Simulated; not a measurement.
**Ag: random displacements**

The task, for Ag: compute energies and forces of randomly disturbed cells.

Computed with an electronic-structure code (DFT PBE, scalar-relativistic, plane waves, PAW, unless a step's input says otherwise).

3 further runs of the same task are left out: 2 that didn't finish, 1 set aside as unsound or not needed. Runs told in other sessions of the task aren't counted.

## (1) The structure to begin with

Symmetry: Fm-3m, No. 225, cubic system. The conventional cell has a = 4.086 Å, b = 4.086 Å, c = 4.086 Å, α = 90.00°, β = 90.00°, γ = 90.00°. Ag (site symmetry m-3m) is surrounded by 12 Ag at 2.89 Å.

Structure file:

```
Ag
1.0
     0.00000    4.08620   -4.08620
     4.08620    4.08620    0.00000
     4.08620    0.00000   -4.08620
Ag
8
Direct
  0.50000 0.00000 0.50000
  0.50000 0.50000 0.50000
  0.00000 0.00000 0.50000
  0.00000 0.50000 0.50000
  0.50000 0.00000 0.00000
  0.50000 0.50000 0.00000
  0.00000 0.00000 0.00000
  0.00000 0.50000 0.00000
```

The cell is taken as given, not relaxed at this level.

## (2) Zero of energy

The cell is repeated 8 times, 8 atoms in all. Reference values: F = -60724.3706 eV; pressure 4.68 GPa; largest force 0.000 eV/Å; gap on the mesh none (metal). It was computed beforehand with the settings of the runs below.

## (3) Setting up random displacements

All atoms are moved at random with no net shift, in some cells together with a random strain.

## (4) Point rms move = 0.241 Å

The input, input.yaml:

```yaml
crystal:
  lattice:
    - [0.0105411524, 4.039110099, -4.045875162]
    - [4.1147197352, 4.1142236731, 0.0645724218]
    - [4.0651334907, -0.0149861772, -4.0714024916]
  atoms:
    - { symbol: Ag, position: [0.4652405653, -0.0537572873, 0.5738351348] }
    - { symbol: Ag, position: [0.4805686727, 0.4752384877, 0.5187076932] }
    - { symbol: Ag, position: [-0.0298050918, 0.0339915986, 0.483557635] }
    - { symbol: Ag, position: [0.0066026344, 0.530737966, 0.4816937867] }
    - { symbol: Ag, position: [0.5198825798, 0.0140054665, -0.0435703244] }
    - { symbol: Ag, position: [0.5304143456, 0.4984360155, -0.0289399673] }
    - { symbol: Ag, position: [0.013581477, 0.0019470356, -0.032332019] }
    - { symbol: Ag, position: [0.013514817, 0.4994007175, 0.0470480608] }
basis:
  ecutwfc: 420
kpoints:
  mp_grid: { grid: [10, 10, 10] }
hamiltonian:
  xc: pbe
scf:
  occupations: { method: gaussian, width: 0.15 }
output:
  forces: true
  stress: true
  eigenvalues: true
  write_density: true
  write_potential: true
  elf: true
  volumetric_format: npy
```

Launch:

```
$ dft run input.yaml --threads 2 --pin off --max-ram 5120MiB --backend cpu --events-out ev --progress --plain --runs-dir out
```

The program printed, shortened:

```text
Warning: RAYON_NUM_THREADS=2 ignored (pool sized by the plan → 2); use --threads N
[...]
Pseudopotentials: kind: paw
Pseudopotential: Ag, paw, valence charge 19, recommended cutoff 420 eV (normal), Ag.paw
Functional definition: PBE
[...]
Crystal: 8 atoms, lattice volume = 136.466 Å³
Basis set: ecut = 420 eV, 2693 PW (Γ), exchange–correlation on 80×80×80 points (8 copies of the dense FFT grid, shifted against one another)
Bands: 92, of which v1, the nominal top of the filled ones, is band 76 counted from 1 (75 counted from 0)
Symmetry: 1 space group operations
Space group: P1 (ITA 1), of the structure as read, at distance tolerance 5.1e-5 Å
k-points: 504 of 1000 (time reversal used)
[...]
SCF iter   1: F=—  HF=-60722.734153 eV  |F-HF|=—  |Δ(HF+E_count)|=         —  Δρ=1.33e-3  dr2=1.05e-3  ethr=1.77e-3  ⟨swp⟩=4.8  Hψ=138650  notcnv=0  defer=1705
[...]
SCF iter   7: F=-60722.738553 eV  HF=-60722.738553 eV  |F-HF|=4.21e-9  |Δ(HF+E_count)|=   1.38e-9  Δρ=2.30e-6  dr2=8.08e-9  ethr=6.58e-11  ⟨swp⟩=12.4  Hψ=292388  notcnv=0
[...]
SCF converged after 7 iterations
Free energy (F): -60722.738553 eV
[...]
E sigma→0 (E₀):  -60722.729011 eV
Entropy (-TS):   -0.019084 eV (-2.386 meV/atom)
Fermi energy:    17.413450 eV
[...]
--- Forces (eV/Å), atoms counted from 1 ---
  atom   1  Ag    -2.25740603     2.80943469     2.28627525
  atom   2  Ag     0.17885295     0.98394409     0.84244849
  atom   3  Ag    -1.11999134     0.13970835    -0.69556682
  atom   4  Ag     0.39303711    -0.31779164    -0.63298016
  atom   5  Ag     1.32734794    -1.21515793    -1.53428316
  atom   6  Ag     0.28688308    -1.16158925    -1.92452228
  atom   7  Ag     2.31834130    -1.09876414     0.02497226
  atom   8  Ag    -1.12706763    -0.13977910     1.63366253
[...]
--- Stress (GPa, compression-positive) ---
       11.764683      -2.923070      -0.995621
       -2.923070      12.216396       1.056702
       -0.995621       1.056702      12.002354
  P = ⅓ Tr σ = 11.9945 GPa (119.945 kbar)
--- Band table (eV; the first three rows and the last of 504) ---
[...]
```

Run time: 2.7 min. Hardware: 2 threads of Intel Xeon 6975P-C (Granite Rapids), shared host; peak memory 3.6 GiB.

Density in a lattice plane of the grid's cell (edges 5.72 and 5.75 Å, at 0.014 of the third edge), which holds Ag.

Ten even steps from ' ' (0.10 e/Å³) to '@' (18.66 e/Å³):
```
@@@@**::            ::**@@@@**--..        ..--##
**##++--..          ..--**##**==..          ..--
::----::                ::----::..              
                            ....                
                                                
                  ..                            
                ..----::                        
..              ::==**++::..            ..::----
++::            ..==**##++::            ..==**##
@@++::            ::==++++--..          ..--##@@
@@##--..            ..::::::..            ..==##
====--..                                    ..--
......                                          
                                                
                                                
                                                
                                                
..                  ......                ......
++--..            ..--====--..            ..==++
@@##--..          ..==##%%##--..          ::++%%
```
Columns run along the first of these edges and rows up along the second, over one cell in 24 and 20 even steps from the bottom left corner. Atoms in the plane (fractional): Ag at (0.97, 0.48), Ag at (0.52, 0.96), Ag at (0.01, 0.97).

ELF in the same plane.

Values, 12 rows by 12 columns:
```
0.73 0.68 0.40 0.18 0.19 0.45 0.73 0.72 0.44 0.18 0.20 0.47
0.42 0.50 0.37 0.19 0.20 0.21 0.42 0.53 0.41 0.20 0.19 0.22
0.18 0.22 0.21 0.19 0.24 0.21 0.19 0.23 0.23 0.18 0.19 0.18
0.22 0.18 0.20 0.24 0.45 0.49 0.31 0.19 0.20 0.18 0.29 0.33
0.54 0.27 0.18 0.23 0.52 0.70 0.58 0.29 0.18 0.20 0.46 0.62
0.79 0.52 0.21 0.17 0.36 0.61 0.64 0.43 0.18 0.17 0.41 0.71
0.69 0.58 0.30 0.16 0.17 0.32 0.46 0.37 0.19 0.16 0.22 0.50
0.38 0.40 0.25 0.17 0.16 0.15 0.18 0.19 0.15 0.16 0.17 0.22
0.17 0.18 0.17 0.15 0.15 0.14 0.13 0.14 0.14 0.14 0.16 0.16
0.20 0.17 0.17 0.16 0.19 0.24 0.19 0.16 0.17 0.16 0.20 0.25
0.51 0.29 0.17 0.17 0.30 0.50 0.50 0.29 0.17 0.17 0.33 0.53
0.80 0.58 0.25 0.17 0.29 0.61 0.78 0.59 0.28 0.17 0.31 0.63
```
Columns run along the first of these edges and rows up along the second, over one cell in 12 and 12 even steps from the bottom left corner. Atoms in the plane (fractional): Ag at (0.97, 0.48), Ag at (0.52, 0.96), Ag at (0.01, 0.97).

Both are smooth fields of the valence electrons: close to the nuclei they are not physical.

## (5) rms move = 0.096 Å

The input, input.yaml:

```yaml
crystal:
  lattice:
    - [-0.5305281459, 3.9948039569, -4.3215486396]
    - [3.6771707665, 3.8626234302, 0.3983476192]
    - [3.6155489271, -0.3367257798, -4.1277462735]
  atoms:
    - { symbol: Ag, position: [0.4961456461, -0.0007664681, 0.5090768428] }
    - { symbol: Ag, position: [0.4958895067, 0.4825492488, 0.52872628] }
    - { symbol: Ag, position: [0.0059169242, 0.0086058926, 0.4667645478] }
    - { symbol: Ag, position: [0.0134721911, 0.5044770926, 0.4891177628] }
    - { symbol: Ag, position: [0.5035431667, -0.0077056771, 0.0011979472] }
    - { symbol: Ag, position: [0.5087775274, 0.5059286536, -0.0032189341] }
    - { symbol: Ag, position: [-0.0142826203, 0.0085008408, 0.0130251276] }
    - { symbol: Ag, position: [-0.0094623419, 0.4984104167, -0.0046895741] }
basis:
  ecutwfc: 420
kpoints:
  mp_grid: { grid: [10, 10, 10] }
hamiltonian:
  xc: pbe
scf:
  occupations: { method: gaussian, width: 0.15 }
output:
  forces: true
  stress: true
  eigenvalues: true
```

Launch:

```
$ dft run input.yaml --threads 2 --pin off --max-ram 5120MiB --backend cpu --events-out ev --progress --plain --runs-dir out
```

The program printed, shortened:

```text
[...]
SCF converged after 6 iterations
Free energy (F): -60723.282608 eV
[...]
E sigma→0 (E₀):  -60723.271046 eV
Entropy (-TS):   -0.023124 eV (-2.891 meV/atom)
Fermi energy:    16.758210 eV
[...]
--- Forces (eV/Å), atoms counted from 1 ---
  atom   1  Ag    -0.40378707    -0.35707809     0.24602172
  atom   2  Ag    -0.12114377     0.52053658     0.45103534
  atom   3  Ag     1.12579726     0.02910087    -1.10750150
  atom   4  Ag    -0.30073964    -0.32371255     0.13573276
  atom   5  Ag     0.49125887     0.41314805    -0.13522305
  atom   6  Ag    -0.02638518    -0.63002522    -0.27579624
  atom   7  Ag    -1.37735835    -0.30335773     0.89569227
  atom   8  Ag     0.61235993     0.65138927    -0.20995848
[...]
--- Stress (GPa, compression-positive) ---
        9.170412       8.317398      -5.818001
        8.317398       6.309450       0.598744
       -5.818001       0.598744       3.622979
  P = ⅓ Tr σ = 6.3676 GPa (63.676 kbar)
--- Band table (eV; the first three rows and the last of 504) ---
[...]
```

Run time: 1.9 min. Hardware: 2 threads of Intel Xeon 6975P-C (Granite Rapids), shared host; peak memory 3.8 GiB.

## (6) Point rms move = 0.108 Å

The input, input.yaml:

```yaml
crystal:
  lattice:
    - [0.0, 4.0862, -4.0862]
    - [4.0862, 4.0862, 0.0]
    - [4.0862, 0.0, -4.0862]
  atoms:
    - { symbol: Ag, position: [0.5249133957, -0.0062472792, 0.4993919117] }
    - { symbol: Ag, position: [0.4891413319, 0.5160042045, 0.4876155494] }
    - { symbol: Ag, position: [-0.0031171543, 0.0047764555, 0.4855432861] }
    - { symbol: Ag, position: [-0.0301700475, 0.4949202127, 0.5209823628] }
    - { symbol: Ag, position: [0.4972605928, 0.0185045441, 0.0034295349] }
    - { symbol: Ag, position: [0.508372116, 0.4961106411, 0.0051467993] }
    - { symbol: Ag, position: [0.0073253282, -0.0099999369, 0.0097072577] }
    - { symbol: Ag, position: [0.0062744372, 0.4859311581, -0.0118167019] }
basis:
  ecutwfc: 420
kpoints:
  mp_grid: { grid: [10, 10, 10] }
hamiltonian:
  xc: pbe
scf:
  occupations: { method: gaussian, width: 0.15 }
output:
  forces: true
  stress: true
  eigenvalues: true
```

Launch:

```
$ dft run input.yaml --threads 2 --pin off --max-ram 5120MiB --backend cpu --events-out ev --progress --plain --runs-dir out
```

The program printed, shortened:

```text
Warning: RAYON_NUM_THREADS=2 ignored (pool sized by the plan → 2); use --threads N
[...]
[... 3 set-up lines as earlier in the session ...]
[...]
Crystal: 8 atoms, lattice volume = 136.455 Å³
Basis set: ecut = 420 eV, 2685 PW (Γ), exchange–correlation on 80×80×80 points (8 copies of the dense FFT grid, shifted against one another)
Bands: 92, of which v1, the nominal top of the filled ones, is band 76 counted from 1 (75 counted from 0)
[... 2 set-up lines as earlier in the session ...]
k-points: 504 of 1000 (time reversal used)
[...]
SCF iter   1: F=—  HF=-60724.101490 eV  |F-HF|=—  |Δ(HF+E_count)|=         —  Δρ=9.52e-4  dr2=3.66e-4  ethr=1.77e-3  ⟨swp⟩=4.8  Hψ=138372  notcnv=0  defer=1416
[...]
SCF iter   6: F=-60724.105312 eV  HF=-60724.105312 eV  |F-HF|=2.11e-8  |Δ(HF+E_count)|=   1.37e-9  Δρ=4.75e-6  dr2=4.15e-8  ethr=6.58e-11  ⟨swp⟩=9.3  Hψ=209781  notcnv=0
[...]
SCF converged after 6 iterations
Free energy (F): -60724.105312 eV
[...]
E sigma→0 (E₀):  -60724.096513 eV
Entropy (-TS):   -0.017598 eV (-2.200 meV/atom)
Fermi energy:    17.373068 eV
[...]
--- Forces (eV/Å), atoms counted from 1 ---
  atom   1  Ag     0.56867414    -0.59116155     0.67368691
  atom   2  Ag     0.03779152    -0.11413254    -0.18216336
  atom   3  Ag     0.45043677     0.11572432    -0.70094165
  atom   4  Ag    -0.90767005     0.51820994    -0.22224425
  atom   5  Ag    -0.55082643     0.02513274    -0.15268762
  atom   6  Ag     0.35395888    -0.34652559     0.39120107
  atom   7  Ag    -0.69955807    -0.05921815     0.22725703
  atom   8  Ag     0.74719931     0.45197009    -0.03410602
[...]
--- Stress (GPa, compression-positive) ---
        6.023884      -0.145303       0.046357
       -0.145303       5.731916      -0.341597
        0.046357      -0.341597       6.058289
  P = ⅓ Tr σ = 5.9380 GPa (59.380 kbar)
--- Band table (eV; the first three rows and the last of 504) ---
[...]
```

It took 1.7 min on 2 threads of Intel Xeon 6975P-C (Granite Rapids), shared host; peak memory 3.7 GiB.

## (7) rms move = 0.232 Å

The input, input.yaml:

```yaml
crystal:
  lattice:
    - [0.4894467458, 4.1368410352, -4.2767890301]
    - [3.965285119, 4.172096173, -0.4541916079]
    - [4.1948375061, 0.2246392208, -4.5415965551]
  atoms:
    - { symbol: Ag, position: [0.537643605, -0.0075882226, 0.4719263142] }
    - { symbol: Ag, position: [0.5167690623, 0.5029039651, 0.491424999] }
    - { symbol: Ag, position: [0.0339511983, 0.0111985108, 0.4522571273] }
    - { symbol: Ag, position: [-0.023242533, 0.5394963596, 0.5019844835] }
    - { symbol: Ag, position: [0.4469885191, -0.0104030799, 0.0292417729] }
    - { symbol: Ag, position: [0.4962228005, 0.5056085188, 0.0299583852] }
    - { symbol: Ag, position: [-0.060003255, -0.0037943416, 0.0386062594] }
    - { symbol: Ag, position: [0.0516706027, 0.4625782898, -0.0153993414] }
basis:
  ecutwfc: 420
kpoints:
  mp_grid: { grid: [10, 10, 10] }
hamiltonian:
  xc: pbe
scf:
  occupations: { method: gaussian, width: 0.15 }
output:
  forces: true
  stress: true
  eigenvalues: true
```

Launch:

```
$ dft run input.yaml --threads 2 --pin off --max-ram 5120MiB --backend cpu --events-out ev --progress --plain --runs-dir out
```

The program printed, shortened:

```text
[...]
SCF converged after 7 iterations
Free energy (F): -60719.045201 eV
[...]
E sigma→0 (E₀):  -60719.034744 eV
Entropy (-TS):   -0.020915 eV (-2.614 meV/atom)
Fermi energy:    18.926502 eV
[...]
--- Forces (eV/Å), atoms counted from 1 ---
  atom   1  Ag     6.47397786    -4.06104246     2.12737669
  atom   2  Ag    -0.38806293    -0.00053283    -0.65277110
  atom   3  Ag     4.65549831    -4.16358429    -1.22017920
  atom   4  Ag    -2.45318651    -1.19705948    -3.85456740
  atom   5  Ag    -6.90335893     4.23658296    -2.99520954
  atom   6  Ag     0.07981864     0.14325738     1.63729356
  atom   7  Ag    -5.17990689     4.10646811     0.50249571
  atom   8  Ag     3.71521382     0.93592435     4.45555682
[...]
--- Stress (GPa, compression-positive) ---
       40.685053     -14.406620      19.238305
      -14.406620      26.834503       9.031835
       19.238305       9.031835      30.765085
  P = ⅓ Tr σ = 32.7615 GPa (327.615 kbar)
--- Band table (eV; the first three rows and the last of 504) ---
[...]
```

Wall time 1.7 min (2 threads of Intel Xeon 6975P-C (Granite Rapids), shared host); peak memory 3.6 GiB.

## (8) rms move = 0.100 Å

The input, input.yaml:

```yaml
crystal:
  lattice:
    - [-0.1561179941, 4.112884677, -4.1311170736]
    - [4.0006969299, 3.9901466899, 0.0333800071]
    - [3.968452784, -0.0011358611, -3.9761349407]
  atoms:
    - { symbol: Ag, position: [0.5156243123, 0.00017313, 0.4890415304] }
    - { symbol: Ag, position: [0.4995064791, 0.484163219, 0.5240220447] }
    - { symbol: Ag, position: [0.0074499749, -0.018038557, 0.5048070458] }
    - { symbol: Ag, position: [-0.0216616783, 0.5095237195, 0.4945474523] }
    - { symbol: Ag, position: [0.5096739693, -0.0025554986, -0.0164557048] }
    - { symbol: Ag, position: [0.5086240091, 0.4956781985, 0.0092328739] }
    - { symbol: Ag, position: [0.0038795566, 0.0079135, 0.0006633272] }
    - { symbol: Ag, position: [-0.0230966231, 0.5231422885, -0.0058585695] }
basis:
  ecutwfc: 420
kpoints:
  mp_grid: { grid: [10, 10, 10] }
hamiltonian:
  xc: pbe
scf:
  occupations: { method: gaussian, width: 0.15 }
output:
  forces: true
  stress: true
  eigenvalues: true
```

Launch:

```
$ dft run input.yaml --threads 2 --pin off --max-ram 5120MiB --backend cpu --events-out ev --progress --plain --runs-dir out
```

The program printed, shortened:

```text
Warning: RAYON_NUM_THREADS=2 ignored (pool sized by the plan → 2); use --threads N
[...]
[... 3 set-up lines as earlier in the session ...]
[...]
Crystal: 8 atoms, lattice volume = 133.880 Å³
Basis set: ecut = 420 eV, 2633 PW (Γ), exchange–correlation on 80×80×80 points (8 copies of the dense FFT grid, shifted against one another)
Bands: 92, of which v1, the nominal top of the filled ones, is band 76 counted from 1 (75 counted from 0)
[... 2 set-up lines as earlier in the session ...]
k-points: 504 of 1000 (time reversal used)
[...]
SCF iter   1: F=—  HF=-60723.907669 eV  |F-HF|=—  |Δ(HF+E_count)|=         —  Δρ=1.02e-3  dr2=6.11e-4  ethr=1.77e-3  ⟨swp⟩=4.9  Hψ=138284  notcnv=0  defer=1484
[...]
SCF iter   6: F=-60723.911329 eV  HF=-60723.911329 eV  |F-HF|=3.50e-8  |Δ(HF+E_count)|=   2.82e-8  Δρ=6.29e-6  dr2=6.48e-8  ethr=6.58e-11  ⟨swp⟩=9.3  Hψ=212282  notcnv=0
[...]
SCF converged after 6 iterations
Free energy (F): -60723.911329 eV
[...]
E sigma→0 (E₀):  -60723.901400 eV
Entropy (-TS):   -0.019858 eV (-2.482 meV/atom)
Fermi energy:    17.834686 eV
[...]
--- Forces (eV/Å), atoms counted from 1 ---
  atom   1  Ag     0.06638493    -0.52310085     0.38694993
  atom   2  Ag     0.04721099     0.26174301     0.71684957
  atom   3  Ag     0.11300610     0.85700468     0.18613377
  atom   4  Ag    -0.45261834     0.13683459    -0.61371987
  atom   5  Ag     0.76542658    -0.35884213    -0.35024704
  atom   6  Ag     0.14825109    -0.42488599     0.47111224
  atom   7  Ag    -0.34120793     0.18306636     0.13593746
  atom   8  Ag    -0.34645402    -0.13182285    -0.93301440
[...]
--- Stress (GPa, compression-positive) ---
        8.174397       2.058937      -2.531620
        2.058937       8.871276       2.332106
       -2.531620       2.332106       8.953856
  P = ⅓ Tr σ = 8.6665 GPa (86.665 kbar)
--- Band table (eV; the first three rows and the last of 504) ---
[...]
```

Run time: 1.8 min. Hardware: 2 threads of Intel Xeon 6975P-C (Granite Rapids), shared host; peak memory 3.6 GiB.

## (9) All points together

The scan, with free energies counted from the undisturbed cell:

| rms move (Å) | ΔE (meV/atom) | largest force (eV/Å) | shortest distance (Å) | pressure (GPa) |
| --- | --- | --- | --- | --- |
| 0.000 | 0.0 | 0.00 | 2.89 | 4.7 |
| 0.096 | 136.0 | 1.67 | 2.55 | 6.4 |
| 0.100 | 57.4 | 1.00 | 2.68 | 8.7 |
| 0.108 | 33.2 | 1.07 | 2.72 | 5.9 |
| 0.232 | 665.7 | 8.64 | 2.26 | 32.8 |
| 0.241 | 204.0 | 4.27 | 2.44 | 12.0 |

## (10) Results

| quantity | value |
| --- | --- |
| costliest cell | 665.7 meV/atom at an rms move of 0.232 Å |

What this shows: The cost runs from 33.2 to 665.7 meV/atom. Energy over the square of the rms move lies between 2.9 and 14.7 eV/Å² per atom; a harmonic solid under isotropic random moves would keep it roughly constant, while strain and close contacts change it.
